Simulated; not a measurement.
Relaxation of a periodic cell of 17 atoms, TiAl8N8 (host AlN, host structure Fm-3m, interstitial Ti), to a largest force component of 0.08 eV/Å in at most 25 steps.

The calculation used DFT PBE, scalar-relativistic, plane waves, PAW. Settings: accuracy low, PAW set soft_1, cutoff 420 eV, k mesh 2x2x2, fermi-dirac smearing 0.15 eV, no spin polarisation.

```xyz
17
Lattice="0.0000 3.9380 3.9380 3.9380 0.0000 3.9380 3.9380 3.9380 0.0000" Properties=species:S:1:pos:R:3
Al 0.000 0.000 0.000
N 1.969 1.969 1.969
Al 1.969 1.969 0.000
N 3.938 3.938 1.969
Al 1.969 0.000 1.969
N 3.938 1.969 3.938
Al 3.938 1.969 1.969
N 5.907 3.938 3.938
Al 0.000 1.969 1.969
N 1.969 3.938 3.938
Al 1.969 3.938 1.969
N 3.938 5.907 3.938
Al 1.969 1.969 3.938
N 3.938 3.938 5.907
Al 3.938 3.938 3.938
N 5.907 5.907 5.907
Ti 2.899 4.908 2.950
```

Where does it end, and by what steps?

The forces met the threshold. Limits of this set-up: coarse k mesh, a small cell, in which the defect meets its images, low accuracy level. After 15 steps the energy has fallen by 12.579 eV; N10 moved furthest, 1.02 Å. The start is strongly strained (largest force component 10 eV/Å), so its close contacts needn't be bonds. Parted: Al3–N10 (1.97 → 3.02 Å), N10–Al11 (1.97 → 3.02 Å), N10–Al15 (1.97 → 3.02 Å). Joined: Al7–N10 (3.41 → 2.03 Å).

```json
{"step": "0", "energy less start (eV)": "0.0000", "largest force component (eV/Å)": "9.509", "accepted": "yes"}
{"step": "1", "energy less start (eV)": "-6.6425", "largest force component (eV/Å)": "5.424", "accepted": "yes"}
{"step": "2", "energy less start (eV)": "-10.5686", "largest force component (eV/Å)": "1.358", "accepted": "yes"}
{"step": "3", "energy less start (eV)": "-10.7359", "largest force component (eV/Å)": "0.554", "accepted": "yes"}
{"step": "4", "energy less start (eV)": "-10.7536", "largest force component (eV/Å)": "0.583", "accepted": "yes"}
{"step": "5", "energy less start (eV)": "-10.8090", "largest force component (eV/Å)": "0.619", "accepted": "yes"}
{"step": "6", "energy less start (eV)": "-10.9393", "largest force component (eV/Å)": "2.019", "accepted": "yes"}
{"step": "7", "energy less start (eV)": "-11.4189", "largest force component (eV/Å)": "1.480", "accepted": "yes"}
{"step": "8", "energy less start (eV)": "-10.8073", "largest force component (eV/Å)": "5.596", "accepted": "no"}
{"step": "9", "energy less start (eV)": "-11.6514", "largest force component (eV/Å)": "0.914", "accepted": "yes"}
{"step": "10", "energy less start (eV)": "-11.9004", "largest force component (eV/Å)": "0.500", "accepted": "yes"}
{"step": "11", "energy less start (eV)": "-12.1372", "largest force component (eV/Å)": "0.577", "accepted": "yes"}
{"step": "12", "energy less start (eV)": "-12.4028", "largest force component (eV/Å)": "1.025", "accepted": "yes"}
{"step": "13", "energy less start (eV)": "-12.5641", "largest force component (eV/Å)": "0.302", "accepted": "yes"}
{"step": "14", "energy less start (eV)": "-12.5750", "largest force component (eV/Å)": "0.129", "accepted": "yes"}
{"step": "15", "energy less start (eV)": "-12.5789", "largest force component (eV/Å)": "0.023", "accepted": "yes"}
```

```xyz
17
Lattice="0.0000 3.9380 3.9380 3.9380 0.0000 3.9380 3.9380 3.9380 0.0000" Properties=species:S:1:pos:R:3
Al 0.023 0.158 -0.159
N 2.003 2.054 1.882
Al 1.986 2.303 -0.020
N 3.829 4.019 2.074
Al 2.124 0.158 1.943
N 4.021 2.055 3.901
Al 4.142 2.176 1.761
N 6.056 4.089 3.786
Al 0.014 1.985 1.952
N 1.376 3.347 4.528
Al 1.986 3.957 1.634
N 3.829 5.801 3.856
Al 2.124 1.994 3.779
N 4.021 3.974 5.820
Al 4.271 3.958 3.917
N 5.986 5.800 6.013
Ti 2.364 4.335 3.540
```

Whether the end is a true minimum wasn't checked by a vibrational analysis.

The run took 93 s on 1 thread of Arm Neoverse N1, on a shared host, peak memory 0.4 GiB.
